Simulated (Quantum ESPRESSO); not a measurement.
# IrRu (P-6m2) in Quantum ESPRESSO: reference runs

Reference runs on IrRu: the cell as given.

All numbers are computed with Quantum ESPRESSO 7.5; they aren't measurements. Logs are shortened: lines on timing, memory, paths and dates and some standing lists are left out, and cuts for length are marked.

## (1) The crystal as given

The structure is hexagonal, space group P-6m2 (No. 187). Conventional cell: a = 2.725 Å, b = 2.725 Å, c = 4.331 Å, α = 90.00°, β = 90.00°, γ = 120.00°. Around Ir (site symmetry -6m2) lie 6 Ru at 2.68 Å and 6 Ir at 2.72 Å. Ru (site symmetry -6m2) has 6 Ir at 2.68 Å and 6 Ru at 2.72 Å as nearest neighbours.

The cell comes from a database or a generator and needn't be the stable form of this composition.

## (2) Single point, PBE

File pw.in:

```
&CONTROL
  calculation = 'scf'
  prefix = 'pwscf'
  outdir = './tmp'
  pseudo_dir = './pseudo'
  tprnfor = .true.
  tstress = .true.
  disk_io = 'low'
/
&SYSTEM
  ibrav = 0
  celldm(1) = 8
  nat = 2
  ntyp = 2
  ecutwfc = 60
  ecutrho = 440
  nbnd = 23
  occupations = 'smearing'
  smearing = 'fd'
  degauss = 0.00367493
/
&ELECTRONS
  conv_thr = 4d-10
  electron_maxstep = 120
  mixing_beta = 0.5
/
ATOMIC_SPECIES
Ir   192.2170 Ir_pbe_v1.2.uspp.F.UPF
Ru   101.0700 Ru_ONCV_PBE-1.0.oncvpsp.upf
CELL_PARAMETERS alat
  0.6436669578396   0.0000000000000   0.0000000000000
 -0.3218334789198   0.5574319370663   0.0000000000000
  0.0000000000000   0.0000000000000   1.0229790596070
ATOMIC_POSITIONS crystal
Ir     0.0000000000    0.0000000000    0.5000000000
Ru     0.6666666667    0.3333333333    0.0000000000
K_POINTS automatic
11 11 6 0 0 0
```

File pp_density.in:

```
&INPUTPP
  prefix = 'pwscf'
  outdir = './tmp'
  filplot = 'density.dat'
  plot_num = 0
/
&PLOT
  nfile = 1
  filepp(1) = 'density.dat'
  iflag = 3
  output_format = 6
  fileout = 'density.cube'
/
```

File pp_potential.in:

```
&INPUTPP
  prefix = 'pwscf'
  outdir = './tmp'
  filplot = 'potential.dat'
  plot_num = 11
/
&PLOT
  nfile = 1
  filepp(1) = 'potential.dat'
  iflag = 3
  output_format = 6
  fileout = 'potential.cube'
/
```

Potentials or basis: SSSP 1.3 efficiency PBE.

On the command line:

```
$ OMP_NUM_THREADS=1 mpirun -n 2 pw.x -nk 2 -in pw.in > pw.out
$ OMP_NUM_THREADS=1 mpirun -n 1 pp.x -in pp_density.in > pp_density.out
$ OMP_NUM_THREADS=1 mpirun -n 1 pp.x -in pp_potential.in > pp_potential.out
```

pw.out:

```text
This program is part of the open-source Quantum ESPRESSO suite
     for quantum simulation of materials; please cite
         "P. Giannozzi et al., J. Phys.:Condens. Matter 21 395502 (2009);
         "P. Giannozzi et al., J. Phys.:Condens. Matter 29 465901 (2017);
         "P. Giannozzi et al., J. Chem. Phys. 152 154105 (2020);
     in publications or presentations arising from this work. More details at

     Message from routine setup:
     using ibrav=0 with symmetry is DISCOURAGED, use correct ibrav instead

     K-points division:     npool     =       2
     Subspace diagonalization in iterative solution of the eigenvalue problem:
     a serial algorithm will be used

     G-vector sticks info
     --------------------
     sticks:   dense  smooth     PW     G-vecs:    dense   smooth      PW
     Sum         805     433    139                29191    11777    2033

     Using Slab Decomposition

     bravais-lattice index     =            0
     lattice parameter (alat)  =       8.0000  a.u.
     unit-cell volume          =     187.9273 (a.u.)^3
     number of atoms/cell      =            2
     number of atomic types    =            2
     number of electrons       =        31.00
     number of Kohn-Sham states=           23
     kinetic-energy cutoff     =      60.0000  Ry
     charge density cutoff     =     440.0000  Ry
     scf convergence threshold =      4.0E-10
     mixing beta               =       0.5000
     number of iterations used =            8  plain     mixing
     Exchange-correlation= PBE
                           (   1   4   3   4   0   0   0)

     celldm(1)=   8.000000  celldm(2)=   0.000000  celldm(3)=   0.000000
     celldm(4)=   0.000000  celldm(5)=   0.000000  celldm(6)=   0.000000

     crystal axes: (cart. coord. in units of alat)
               a(1) = (   0.643667   0.000000   0.000000 )
               a(2) = (  -0.321833   0.557432   0.000000 )
               a(3) = (   0.000000   0.000000   1.022979 )

     reciprocal axes: (cart. coord. in units 2 pi/alat)
               b(1) = (  1.553598  0.896970 -0.000000 )
               b(2) = (  0.000000  1.793941  0.000000 )
               b(3) = (  0.000000 -0.000000  0.977537 )

     PseudoPot. # 1 for Ir read from file:
     Ir_pbe_v1.2.uspp.F.UPF
     Pseudo is Ultrasoft + core correction, Zval = 15.0
     Generated by new atomic code, or converted to UPF format
     Using radial grid of  983 points,  7 beta functions with:
                l(1) =   0
                l(2) =   0
                l(3) =   1
                l(4) =   1
                l(5) =   1
                l(6) =   2
                l(7) =   2
     Q(r) pseudized with  8 coefficients,  rinner =    1.400   1.400   1.400
                                                       1.400   1.400

     PseudoPot. # 2 for Ru read from file:
     Ru_ONCV_PBE-1.0.oncvpsp.upf
     Pseudo is Norm-conserving, Zval = 16.0
     Generated using ONCVPSP code by D. R. Hamann
     Using radial grid of 1458 points,  6 beta functions with:
                l(1) =   0
                l(2) =   0
                l(3) =   1
                l(4) =   1
                l(5) =   2
                l(6) =   2

     atomic species   valence    mass     pseudopotential
     Ir               15.00   192.21700     Ir( 1.00)
     Ru               16.00   101.07000     Ru( 1.00)

     12 Sym. Ops. (no inversion) found

   Cartesian axes

     site n.     atom                  positions (alat units)
         1        Ir     tau(   1) = (   0.0000000   0.0000000   0.5114895  )
         2        Ru     tau(   2) = (   0.3218335   0.1858106   0.0000000  )

     number of k points=    64  Fermi-Dirac smearing, width (Ry)=  0.0037
                       cart. coord. in units 2pi/alat
        k(    1) = (   0.0000000   0.0000000   0.0000000), wk =   0.0027548
        k(    2) = (   0.0000000   0.0000000   0.1629229), wk =   0.0055096
        k(    3) = (   0.0000000   0.0000000   0.3258457), wk =   0.0055096
        k(    4) = (   0.0000000   0.0000000  -0.4887686), wk =   0.0027548
        k(    5) = (   0.0000000   0.1630855   0.0000000), wk =   0.0165289
        k(    6) = (   0.0000000   0.1630855   0.1629229), wk =   0.0330579
[... 56 lines left out ...]
        k(   63) = (   0.4237087   0.8969705   0.3258457), wk =   0.0330579
        k(   64) = (   0.4237087   0.8969705  -0.4887686), wk =   0.0165289

     Dense  grid:    29191 G-vectors     FFT dimensions: (  36,  36,  60)

     Smooth grid:    11777 G-vectors     FFT dimensions: (  25,  25,  45)

     Initial potential from superposition of free atoms

     starting charge      30.4994, renormalised to      31.0000

     negative rho (up, down):  3.679E-01 0.000E+00
     Starting wfcs are   22 randomized atomic wfcs +    1 random wfcs

     Self-consistent Calculation

     iteration #  1     ecut=    60.00 Ry     beta= 0.50
     Davidson diagonalization with overlap
     ethr =  1.00E-02,  avg # of iterations =  4.1

     negative rho (up, down):  3.039E-01 0.000E+00

     total energy              =    -368.78746173 Ry
     estimated scf accuracy    <       2.86959993 Ry

     iteration #  2     ecut=    60.00 Ry     beta= 0.50
     Davidson diagonalization with overlap
     ethr =  9.26E-03,  avg # of iterations =  2.3

     negative rho (up, down):  3.145E-01 0.000E+00

     total energy              =    -369.05150720 Ry
     estimated scf accuracy    <      14.89714580 Ry
[... 73 lines left out ...]
     iteration # 11     ecut=    60.00 Ry     beta= 0.50
     Davidson diagonalization with overlap
     ethr =  1.62E-09,  avg # of iterations =  1.0

     negative rho (up, down):  3.146E-01 0.000E+00

     total energy              =    -370.33162074 Ry
     estimated scf accuracy    <          8.1E-10 Ry

     iteration # 12     ecut=    60.00 Ry     beta= 0.50
     Davidson diagonalization with overlap
     ethr =  2.61E-12,  avg # of iterations =  2.3

     negative rho (up, down):  3.146E-01 0.000E+00

     End of self-consistent calculation

          k = 0.0000 0.0000 0.0000 (  1461 PWs)   bands (ev):

   -48.8217 -25.3728 -25.0031 -25.0031 -18.8492 -18.3961 -18.3961  14.4874
    17.4095  20.8832  20.8832  21.3268  22.1037  22.1037  22.3783  22.3783
    24.6888  25.0994  25.0994  33.2339  35.0304  38.7062  41.2553

          k = 0.0000 0.0000 0.1629 (  1478 PWs)   bands (ev):

   -48.8218 -25.3657 -25.0029 -25.0029 -18.8624 -18.3964 -18.3964  14.7553
    17.5252  20.7691  20.7691  21.1705  21.8322  21.8322  22.8362  22.8362
    23.6810  25.1025  25.1025  34.6172  35.0402  38.2364  41.1566

          k = 0.0000 0.0000 0.3258 (  1478 PWs)   bands (ev):

   -48.8222 -25.3514 -25.0027 -25.0027 -18.8887 -18.3970 -18.3970  15.4003
    17.8188  20.6347  20.6347  20.7968  21.4807  21.4807  21.9404  23.6231
    23.6231  24.9450  24.9450  35.0244  37.5057  37.9329  39.9677
[... 355 lines left out ...]
          k = 0.4237 0.8970 0.3258 (  1462 PWs)   bands (ev):

   -48.7142 -25.4649 -25.3520 -25.2653 -18.9343 -18.8037 -18.7713  18.4285
    19.0122  19.3435  19.5086  20.6525  21.3771  22.5999  23.4687  24.9245
    25.3283  30.3939  31.1113  33.6052  34.1719  35.0354  35.6317

          k = 0.4237 0.8970-0.4888 (  1462 PWs)   bands (ev):

   -48.7142 -25.4663 -25.3525 -25.2675 -18.9323 -18.8026 -18.7672  18.6260
    18.6752  19.5312  19.7180  20.5930  21.3438  22.5745  22.9066  25.0370
    25.2807  31.3186  31.4767  32.5575  34.9695  35.0299  35.2224

     the Fermi energy is    24.4811 ev

!    total energy              =    -370.33162074 Ry
     estimated scf accuracy    <          6.4E-11 Ry
     smearing contrib. (-TS)   =      -0.00084029 Ry
     internal energy E=F+TS    =    -370.33078046 Ry

     The total energy is F=E-TS. E is the sum of the following terms:
     one-electron contribution =     -40.09610556 Ry
     hartree contribution      =      45.37762363 Ry
     xc contribution           =     -70.26432497 Ry
     ewald contribution        =    -305.34797356 Ry

     convergence has been achieved in  12 iterations

     negative rho (up, down):  3.146E-01 0.000E+00

     Forces acting on atoms (cartesian axes, Ry/au):

     atom    1 type  1   force =    -0.00000000   -0.00000000    0.00000000
     atom    2 type  2   force =     0.00000000    0.00000000    0.00000000

     Total force =     0.000000     Total SCF correction =     0.000000

     Computing stress (Cartesian axis) and pressure

     negative rho (up, down):  3.146E-01 0.000E+00
          total   stress  (Ry/bohr**3)                   (kbar)     P=       47.84
   0.00035419   0.00000000   0.00000000           52.10        0.00        0.00
   0.00000000   0.00035419   0.00000000            0.00       52.10        0.00
   0.00000000  -0.00000000   0.00026716            0.00       -0.00       39.30

=------------------------------------------------------------------------------=
   JOB DONE.
=------------------------------------------------------------------------------=
```

pp_density.out:

```text
This program is part of the open-source Quantum ESPRESSO suite
     for quantum simulation of materials; please cite
         "P. Giannozzi et al., J. Phys.:Condens. Matter 21 395502 (2009);
         "P. Giannozzi et al., J. Phys.:Condens. Matter 29 465901 (2017);
         "P. Giannozzi et al., J. Chem. Phys. 152 154105 (2020);
     in publications or presentations arising from this work. More details at

     IMPORTANT: XC functional enforced from input :
     Exchange-correlation= PBE
                           (   1   4   3   4   0   0   0)
     Any further DFT definition will be discarded
     Please, verify this is what you really want

     G-vector sticks info
     --------------------
     sticks:   dense  smooth     PW     G-vecs:    dense   smooth      PW
     Sum         805     433    139                29191    11777    2033

     Using Slab Decomposition

     negative rho (up, down):  3.146E-01 0.000E+00

     Calling punch_plot, plot_num =   0
     Writing data to file  density.dat
     Reading data from file  density.dat

     Writing data to be plotted to file density.cube
     Plot Type: 3D                     Output format: Gaussian cube

=------------------------------------------------------------------------------=
   JOB DONE.
=------------------------------------------------------------------------------=
```

pp_potential.out:

```text
This program is part of the open-source Quantum ESPRESSO suite
     for quantum simulation of materials; please cite
         "P. Giannozzi et al., J. Phys.:Condens. Matter 21 395502 (2009);
         "P. Giannozzi et al., J. Phys.:Condens. Matter 29 465901 (2017);
         "P. Giannozzi et al., J. Chem. Phys. 152 154105 (2020);
     in publications or presentations arising from this work. More details at

     IMPORTANT: XC functional enforced from input :
     Exchange-correlation= PBE
                           (   1   4   3   4   0   0   0)
     Any further DFT definition will be discarded
     Please, verify this is what you really want

     G-vector sticks info
     --------------------
     sticks:   dense  smooth     PW     G-vecs:    dense   smooth      PW
     Sum         805     433    139                29191    11777    2033

     Using Slab Decomposition

     negative rho (up, down):  3.146E-01 0.000E+00

     Calling punch_plot, plot_num =  11
     Writing data to file  potential.dat
     Reading data from file  potential.dat

     Writing data to be plotted to file potential.cube
     Plot Type: 3D                     Output format: Gaussian cube

=------------------------------------------------------------------------------=
   JOB DONE.
=------------------------------------------------------------------------------=
```

It took 20 s on 2 MPI ranks of Intel Xeon Platinum 8488C (Sapphire Rapids), shared host; peak memory 0.28 GiB.

What came out:

```
Free energy            : -5038.6184 eV
Pressure               : 4.8 GPa
Band gap on the k mesh : none (metal or under the smearing width)
```

Stress tensor (GPa, compression positive):
```
5.21 0.00 0.00
0.00 5.21 0.00
0.00 0.00 3.93
```

The run has no spin-orbit coupling, so splittings on Ir are missing.
